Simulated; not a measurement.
# IrRh(001) (R-3m bulk, slab 9 Å thick): what a tunnelling microscope would see, part 2 of 2

The task: relax IrRh(001) (R-3m bulk, slab 9 Å thick) and compute the vacuum tail of its states by energy, as an STM tip samples it.

DFT PBE, scalar-relativistic, plane waves, PAW.

## (5) Decay, spin and depth

Decay of the current with height.

Near 4 Å the plane average falls as exp(−2.55 z/Å), a factor of 13 per ångström, which gives an apparent barrier of 6.2 eV (0.952 eV Å² times the slope squared). The vacuum level lies 5.54 eV above zero bias.

Shares of each window's states by atomic plane (%), top plane first:

```tsv
window (eV)	states	1 Ir	2 Rh	3 Ir	4 Rh	5 Ir
-2 to -1	6.36	22	18	19	19	22
-1 to -0.5	3.45	23	21	13	21	23
-0.5 to -0.25	1.23	22	20	15	20	23
-0.25 to +0	1.95	24	17	17	18	24
+0 to +0.25	1.33	23	22	10	22	23
+0.25 to +0.5	1.94	20	22	14	23	21
+0.5 to +1	4.12	18	21	23	21	18
+1 to +1.5	0.94	26	10	27	10	26
```

## (6) What came out

This closing draws on all 2 parts.

```
                            quantity         value
             work function, top face       5.54 eV
         gap of the slab on its mesh  none (metal)
corrugation at −0.25 V, tip 4.0 Å up          4 pm
corrugation at +0.25 V, tip 4.0 Å up          8 pm
```

At −0.25 V the brightest spots lie over the top Ir atoms; the darkest points are over hollow sites. At +0.25 V the brightest spots lie over the top Ir atoms; the darkest points are over the Rh atoms about 2.2 Å below the slab's top atoms. The model has an s-wave tip and no tip-sample forces.

Time and hardware: of two timed runs behind this (inputs of 5 atoms), the shorter took 54 s of wall time and the longer 2.4 min, on one thread of Arm Neoverse V1. Among them: PBE relaxation, 54 s. Launch command: `dft run input.yaml --threads 1 --pin off --max-ram 2211MiB --backend cpu --events-out ev --progress --plain --runs-dir out`. The hosts were shared with other jobs. The program was a development build.
